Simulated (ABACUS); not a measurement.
Ge2W under changes of volume

One of the cells (15.049 Å³/atom); the others are scaled copies at fixed shape and fractional positions:

```
CELL_PARAMETERS angstrom
-1.66000 1.66000 4.09600
1.66000 -1.66000 4.09600
1.66000 1.66000 -4.09600
ATOMIC_POSITIONS crystal
W 0.00000 0.00000 0.00000
Ge 0.66670 0.66670 0.00000
Ge 0.33330 0.33330 0.00000
```

```yaml
Program: ABACUS 3.10.1
Functional: PBE
Potentials_or_basis: PseudoDojo NC SR 0.4.1 PBE standard
Cutoff: 1361 eV
Density_cutoff: 5442 eV
Basis: TZDP LCAO (the cutoffs set its grid)
k_mesh: 11 × 11 × 11
Occupations: fermi-dirac, width 0.05 eV
Spin: no spin polarisation
```

| volume (Å³/atom) | energy over the lowest point (meV/atom) | pressure (GPa) | largest force (eV/Å) |
| --- | --- | --- | --- |
| 14.146 | ? | ? | ? |
| 14.447 | 40.88 | 14.0 | 0.517 |
| 14.748 | 19.17 | 9.3 | 0.550 |
| 15.049 | 5.88 | 5.1 | 0.580 |
| 15.350 | 0.00 | 1.3 | 0.607 |
| 15.651 | 0.81 | -2.0 | 0.631 |
| 15.952 | 7.59 | -5.0 | 0.653 |

Problem. What does the run at 14.146 Å³/atom give?

Solution. Energy over the lowest point 71.99 meV/atom; pressure 19.3 GPa; largest force 0.482 eV/Å.

Worked out: A Birch-Murnaghan fit of order 3 (a polynomial in V^(-2/3)) to the other rows has its minimum at 15.46 Å³/atom with B0 = V·E''(V) = 175 GPa and B' = 4.8 at fixed shape and positions, which overstates the stiffness. It gives 71.94 meV/atom at 14.146 Å³/atom, against the run's 71.99, and -dE/dV = 19.2 GPa, against 19.3.

Energies are extrapolated to zero smearing.

Caveats: the atomic orbitals were generated for these runs and aren't a published set; the cell's inner coordinates are idealised or old, which leaves forces on the atoms; the basis of atomic orbitals isn't converged, which shifts pressures, moduli and gaps.

Time and hardware: 7 timed runs behind this (PBE equation of state; inputs of 3 atoms) took 26 to 31 s of wall time each (median 28 s), on 4 MPI ranks of Intel Xeon at 2.6 GHz (Ice Lake). Launch command: `OMP_NUM_THREADS=1 mpirun -np 4 abacus > log`. The hosts were shared, so the times are rough.
